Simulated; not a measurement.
# CrTe2: relaxing the atoms, single point and relaxing cell and atoms

The task, for CrTe2: 3 runs in a chain (relaxing the atoms, single point and relaxing cell and atoms).

Program: an electronic-structure code. Level of theory: DFT PBE, scalar-relativistic, plane waves, PAW, and further levels as typed in the inputs. These are calculated values, not measurements.

**Measured values to compare with.**

1T-CrTe₂ is built of layers of edge-sharing CrTe₆ octahedra, covalently bonded within each layer and held to one another mainly by van der Waals forces. In epitaxial films grown by molecular-beam epitaxy on sapphire (0001), electron microscopy (HAADF-STEM), with the sapphire lattice as reference, gives a = 3.93 ± 0.06 Å and c = 6.02 ± 0.05 Å [2]. This a is larger than the 3.8 Å or so usual for the bulk, so it describes the supported film and not the free crystal. X-ray analysis of the films points to little or no intercalated chromium [2].

The layers are ferromagnetic, but the easy direction differs between samples. Millimetre-sized grains, made by removing potassium from KCrTe₂, have a Curie temperature of 320 K and an in-plane easy axis at all temperatures studied, by SQUID magnetometry [1]. A film 12 unit cells thick on sapphire has an out-of-plane easy axis, read from the hysteresis of its anomalous Hall effect at low temperature [2]. Thickness and strain may both contribute to the difference.

Photoemission from an uncapped, slightly oxidised film of 18 unit cells places Te 3d₅/₂ at 572.0 eV, Te 3d₃/₂ at 582.4 eV, Cr 2p₃/₂ at 573.5 eV and Cr 2p₁/₂ at 582.7 eV, with C 1s set to 284.8 eV [2]. The Te and Cr lines overlap, which makes the chromium positions dependent on the fit.

Sources

[1] "Stability of the In-Plane Room Temperature van der Waals Ferromagnet Chromium Ditelluride and Its Conversion to Chromium-Interleaved CrTe$_2$ Compounds" (2023, arXiv:2301.09127)
[2] "ZrTe2/CrTe2: an epitaxial van der Waals platform for spintronics" (2022, doi:10.1038/s41467-022-30738-1)

Compared below:

“Room-temperature intrinsic ferromagnetism in epitaxial CrTe2 ultrathin films”, 2021, pmc:8093203 quotes, for a bulk crystal of CrTe2: lattice constant a 3.79 Å.

The results are compared with them further down.

## Step 1: The system as given

It takes space group P-3m1 (No. 164, trigonal). The conventional cell has a = 3.930 Å, b = 3.930 Å, c = 6.130 Å, α = 90.00°, β = 90.00°, γ = 120.00°. Cr (site symmetry -3m) has 6 Te at 2.75 Å as nearest neighbours. Te (site symmetry 3m) has 3 Cr at 2.75 Å as nearest neighbours.

Coordinates:

```cif
data_structure
_symmetry_space_group_name_H-M 'P-3m1'
_symmetry_Int_Tables_number 164
_cell_length_a 3.9300
_cell_length_b 3.9300
_cell_length_c 6.1300
_cell_angle_alpha 90.000
_cell_angle_beta 90.000
_cell_angle_gamma 120.000
_cell_volume 81.99
loop_
_atom_site_label
_atom_site_type_symbol
_atom_site_symmetry_multiplicity
_atom_site_Wyckoff_symbol
_atom_site_fract_x
_atom_site_fract_y
_atom_site_fract_z
_atom_site_occupancy
Cr1 Cr 1 a 0.00000 0.00000 0.00000 1
Te1 Te 2 d 0.33333 0.66667 0.25450 1
```

## Step 2: Relaxing the atoms: CrTe2, moments +

Contents of input.yaml:

```yaml
crystal:
  lattice:
    - [3.93, 0.0, 0.0]
    - [-1.965, 3.4034798369, 0.0]
    - [0.0, 0.0, 6.13]
  atoms:
    - { symbol: Cr, position: [0.0, 0.0, 0.0], spin: 3.0 }
    - { symbol: Te, position: [0.3333333333, 0.6666666667, 0.2545] }
    - { symbol: Te, position: [0.6666666667, 0.3333333333, 0.7455] }
magnetization:
  spin_polarized: true
scf:
  occupations: { method: fermi_dirac, width: 0.05 }
output:
  forces: true
  stress: true
  populations: true
hamiltonian:
  xc: pbe
relax:
  f_tol: 0.005
kpoints:
  mp_grid: { grid: [16, 16, 10] }
```

Run with:

```bash
$ dft run input.yaml --threads 4 --pin off --max-ram 8192MiB --backend cpu --events-out ev --progress --plain --runs-dir out
```

Standard output (excerpt; [...] marks lines left out):

```text
Warning: output.stress: scf.convergence.dr2_threshold = 2.5e-8 eV (the default of a walk held to its f_tol) is looser than the 3e-10 eV advised for a printed stress (1e-10 eV for each atom of the cell: 3). What an SCF threshold leaves in a stress goes as its square root, and in the free [...]
Warning: RAYON_NUM_THREADS=4 ignored (pool sized by the plan → 4); use --threads N
[...]
Pseudopotentials: kind: paw
Pseudopotential: Cr, paw, valence charge 14, recommended cutoff 420 eV (normal), Cr.paw
Pseudopotential: Te, paw, valence charge 16, recommended cutoff 420 eV (normal), Te.paw
Functional definition: PBE
[...]
Crystal: 3 atoms, lattice volume = 81.993 Å³
Basis set: ecut = 420 eV, 1641 PW (Γ), exchange–correlation on 54×54×90 points (8 copies of the dense FFT grid, shifted against one another)
Bands: 30, of which v1, the nominal top of the filled ones, is band 23 counted from 1 (22 counted from 0)
Symmetry: 12 space group operations
Space group: P-3m1 (ITA 164), of the structure as read, at distance tolerance 4.3e-5 Å
Magnetic group: BNS 164.85 (UNI 1315), of the structure as read, at distance tolerance 4.3e-5 Å
k-points: 264 of 2560
[...]
Starting moments: Σ|m| = 3 μB on 1 of 3 sites
[...]
SCF iter   1: F=—  HF=-17338.600184 eV  |F-HF|=—  |Δ(HF+E_count)|=         —  Δρ=3.91e-2 (↑3.91e-2 ↓3.19e-2)  dr2=4.16e0  dr2_m=9.55e-2  M=2.373 μB ∫|m|=3.129 μB  β_m=0.30  ethr=3.10e-3  ⟨swp⟩=6.4  Hψ=68179  notcnv=0
[...]
spin=Collinear: Kerker preconditioning applied to the charge; magnetization (m = ρ↑ − ρ↓) channel mixes plain (no charge-response kernel on spin).
[...]
NSCF: frozen V_eff on 264 k-points
[...]
SCF converged after 7 iterations
Magnetization: 2.5220 μB (24.2610 up, 21.7390 down)
Absolute magnetization: 3.5188 μB (∫|ρ↑−ρ↓|, with the PAW one-centre terms)
Spin contamination: 0.2762 ħ² per cell (⟨S²⟩ above its minimum at these occupations)
Per-site moments (μB) at R_I (Å): [(2.769425275583924, 1.121626854172999), (-0.15181079374820747, 1.121626854172999), (-0.15181079374820722, 1.121626854172999)]
Free energy (F): -17338.206080 eV
[...]
E sigma→0 (E₀):  -17338.199473 eV
Entropy (-TS):   -0.013214 eV (-4.405 meV/atom)
Fermi energy:    9.327282 eV
[...]
--- Forces (eV/Å), atoms counted from 1 ---
  atom   1  Cr     0.00000000    -0.00000000     0.00000000
  atom   2  Te    -0.00000000     0.00000000    -0.00081832
  atom   3  Te     0.00000000    -0.00000000     0.00081832
[...]
--- Stress (GPa, compression-positive) ---
       -1.855272      -0.000000      -0.000000
       -0.000000      -1.855272       0.000000
       -0.000000       0.000000      -0.359443
  P = ⅓ Tr σ = -1.3567 GPa (-13.567 kbar)
--- Band table (eV; the first three rows and the last of 528) ---
[...]
--- Relaxed structure (4 steps of the walk, 3 accepted, 0 SCFs on fresh bases) ---
  F+E_penalty+E_count = -17338.20608046 eV   max|allowed force component| = 8.183e-4 eV/Å
  atoms:
    - { symbol: Cr, position: [-1.7721262454557227e-37, -1.3753804782999831e-36, 6.545438908330736e-37] }
    - { symbol: Te, position: [0.33333333333333326, 0.6666666666666665, 0.24443595606158566] }
    - { symbol: Te, position: [0.6666666666666665, 0.33333333333333326, 0.7555640439384143] }
--- Löwdin populations: 3 sites ---
  site symbol       q [e]    m [muB]
     0     Cr     13.6189     3.0656
     1     Te     16.1010    -0.2843
     2     Te     16.1010    -0.2843
  spilling = 0.003893 (of n_electrons = 46.000000)
```

It took 43 s on 4 threads of Intel Xeon 6975P-C (Granite Rapids), shared host; peak memory 1.4 GiB.

The steps of the relaxation:

| step | E - E(step 1) (eV/cell) | largest force component (eV/Å) |
| --- | --- | --- |
| 1 | 0.0000 | 0.4203 |
| 2 | 0.0224 | 0.5968 |
| 3 | -0.0262 | 0.0147 |
| 4 | -0.0262 | 0.0008 |

Step 1 is the start. Step 2 was tried and not accepted.

Site by site:

| atom | moment in the atom's sphere (μB) | Löwdin electrons |
| --- | --- | --- |
| Cr1 | 2.77 | 13.62 |
| Te2 | -0.15 | 16.10 |
| Te3 | -0.15 | 16.10 |

The Löwdin counts miss 0.18 of the 46 electrons, which the atomic orbitals do not span, so they are no charges.

## Step 3: Single point: mesh 18×18×11

It takes the final geometry of step 2: starting moments are set anew.

Contents of input.yaml:

```yaml
crystal:
  lattice:
    - [3.93, 0.0, 0.0]
    - [-1.965, 3.4034798369, 0.0]
    - [0.0, 0.0, 6.13]
  atoms:
    - { symbol: Cr, position: [0.0, 0.0, 0.0], spin: 3.0 }
    - { symbol: Te, position: [0.3333333333, 0.6666666667, 0.2444359561] }
    - { symbol: Te, position: [0.6666666667, 0.3333333333, 0.7555640439] }
magnetization:
  spin_polarized: true
scf:
  occupations: { method: fermi_dirac, width: 0.05 }
output:
  forces: true
  stress: true
  populations: true
  eigenstates:
    nscf_kmesh: { grid: [26, 26, 16] }
    top_band: c30
    magnetocrystalline_anisotropy: { directions: [[1, 0, 0], [0, 0, 1]] }
  write_density: true
  write_potential: true
  elf: true
  volumetric_format: npy
hamiltonian:
  xc: pbe
kpoints:
  mp_grid: { grid: [18, 18, 11] }
```

Run with:

```bash
$ dft run input.yaml --threads 4 --pin off --max-ram 8192MiB --backend cpu --events-out ev --progress --plain --runs-dir out
```

Standard output (excerpt; [...] marks lines left out):

```text
Warning: RAYON_NUM_THREADS=4 ignored (pool sized by the plan → 4); use --threads N
[...]
[... 4 set-up lines as earlier in the session ...]
[...]
Crystal: 3 atoms, lattice volume = 81.993 Å³
Basis set: ecut = 420 eV, 1641 PW (Γ), exchange–correlation on 54×54×90 points (8 copies of the dense FFT grid, shifted against one another)
Bands: 30, of which v1, the nominal top of the filled ones, is band 23 counted from 1 (22 counted from 0)
[... 2 set-up lines as earlier in the session ...]
Magnetic group: BNS 164.85 (UNI 1315), of the structure as read, at distance tolerance 4.3e-5 Å
k-points: 357 of 3564
[...]
Starting moments: Σ|m| = 3 μB on 1 of 3 sites
[...]
Per-site moments (μB) at R_I (Å): [(2.768793912349966, 1.1216268542265269), (-0.15303340478785638, 1.1216268542265269), (-0.15303340478785638, 1.121626854226527)]
Free energy (F): -17338.205631 eV
[...]
E sigma→0 (E₀):  -17338.198912 eV
Entropy (-TS):   -0.013437 eV (-4.479 meV/atom)
Fermi energy:    9.325919 eV
[...]
--- Forces (eV/Å), atoms counted from 1 ---
  atom   1  Cr    -0.00000000    -0.00000000     0.00000000
  atom   2  Te     0.00000000     0.00000000     0.00094833
  atom   3  Te     0.00000000    -0.00000000    -0.00094833
[...]
--- Stress (GPa, compression-positive) ---
       -1.849960      -0.000000      -0.000000
       -0.000000      -1.849960       0.000000
        0.000000       0.000000      -0.350838
  P = ⅓ Tr σ = -1.3503 GPa (-13.503 kbar)
--- Band table (eV; the first three rows and the last of 714) ---
[...]
--- Löwdin populations: 3 sites ---
  site symbol       q [e]    m [muB]
     0     Cr     13.6188     3.0651
     1     Te     16.1011    -0.2867
     2     Te     16.1011    -0.2867
  spilling = 0.003893 (of n_electrons = 46.000000)
```

Wall time 81 s (4 threads of Intel Xeon 6975P-C (Granite Rapids), shared host); peak memory 4 GiB.

By site:

| atom | moment in the atom's sphere (μB) | Löwdin electrons |
| --- | --- | --- |
| Cr1 | 2.77 | 13.62 |
| Te2 | -0.15 | 16.10 |
| Te3 | -0.15 | 16.10 |

The Löwdin counts miss 0.18 of the 46 electrons, which the atomic orbitals do not span, so they are no charges.

Density in a lattice plane of the grid's cell (edges 3.93 and 6.13 Å, at 0.000 of the third edge), which holds Cr.

Ten even steps from '0' (0.01 e/Å³) to '9' (22.83 e/Å³):
```
6410000000000014
1100000000000001
0000000000000000
0000000000000000
0000000000000000
0000000000000000
0000000000000000
0000000000000000
0000000000000000
0000000000000000
0000000000000000
0000000000000000
0000000000000000
0000000000000000
0000000000000000
0000000000000000
0000000000000000
1100000000000001
6410000000000014
9730000000000037
```
Columns run along the first of these edges and rows up along the second, over one cell in 16 and 20 even steps from the bottom left corner. Atoms in the plane (fractional): Cr at (0.00, 0.00).

ELF in the same plane.

Values, 12 rows by 8 columns:
```
0.76 0.44 0.17 0.42 0.45 0.42 0.17 0.44
0.16 0.16 0.46 0.62 0.56 0.62 0.46 0.15
0.14 0.25 0.56 0.61 0.55 0.61 0.56 0.25
0.08 0.15 0.43 0.62 0.62 0.62 0.43 0.15
0.02 0.05 0.17 0.37 0.45 0.37 0.17 0.05
0.01 0.02 0.05 0.11 0.14 0.11 0.05 0.02
0.02 0.05 0.17 0.37 0.45 0.37 0.17 0.05
0.08 0.15 0.43 0.62 0.62 0.62 0.43 0.15
0.14 0.25 0.56 0.61 0.55 0.61 0.56 0.25
0.16 0.15 0.46 0.62 0.56 0.62 0.46 0.16
0.76 0.44 0.17 0.42 0.45 0.42 0.17 0.44
0.95 0.76 0.15 0.21 0.24 0.21 0.15 0.76
```
Columns run along the first of these edges and rows up along the second, over one cell in 8 and 12 even steps from the bottom left corner. Atoms in the plane (fractional): Cr at (0.00, 0.00).

Both are smooth fields of the valence electrons: close to the nuclei they are not physical.

Spin density (up less down) in a lattice plane of the grid's cell (edges 3.93 and 6.13 Å, at 0.000 of the third edge), which holds Cr.

Values in e/Å³, 12 rows by 8 columns:
```
 1.48  0.45  0.08  0.01 -0.01  0.01  0.08  0.45
 0.16  0.08  0.02 -0.01 -0.02 -0.01  0.02  0.08
 0.03  0.01  0.00 -0.02 -0.03 -0.02  0.00  0.01
 0.00  0.00 -0.01 -0.01 -0.02 -0.01 -0.01  0.00
 0.00  0.00  0.00  0.00 -0.01  0.00  0.00  0.00
 0.00  0.00  0.00  0.00  0.00  0.00  0.00  0.00
 0.00  0.00  0.00  0.00 -0.01  0.00  0.00  0.00
 0.00  0.00 -0.01 -0.01 -0.02 -0.01 -0.01  0.00
 0.03  0.01  0.00 -0.02 -0.03 -0.02  0.00  0.01
 0.16  0.08  0.02 -0.01 -0.02 -0.01  0.02  0.08
 1.48  0.45  0.08  0.01 -0.01  0.01  0.08  0.45
 4.45  1.46  0.15  0.02  0.00  0.02  0.15  1.46
```
Columns run along the first of these edges and rows up along the second, over one cell in 8 and 12 even steps from the bottom left corner. Atoms in the plane (fractional): Cr at (0.00, 0.00).

The highest ELF values outside the cores: 0.75 beside Te, off the lines to its neighbours, 1.3 Å from Te; 0.70 on the Te–Cr line, 1.3 Å from Te.

[end of part 1 of 2]
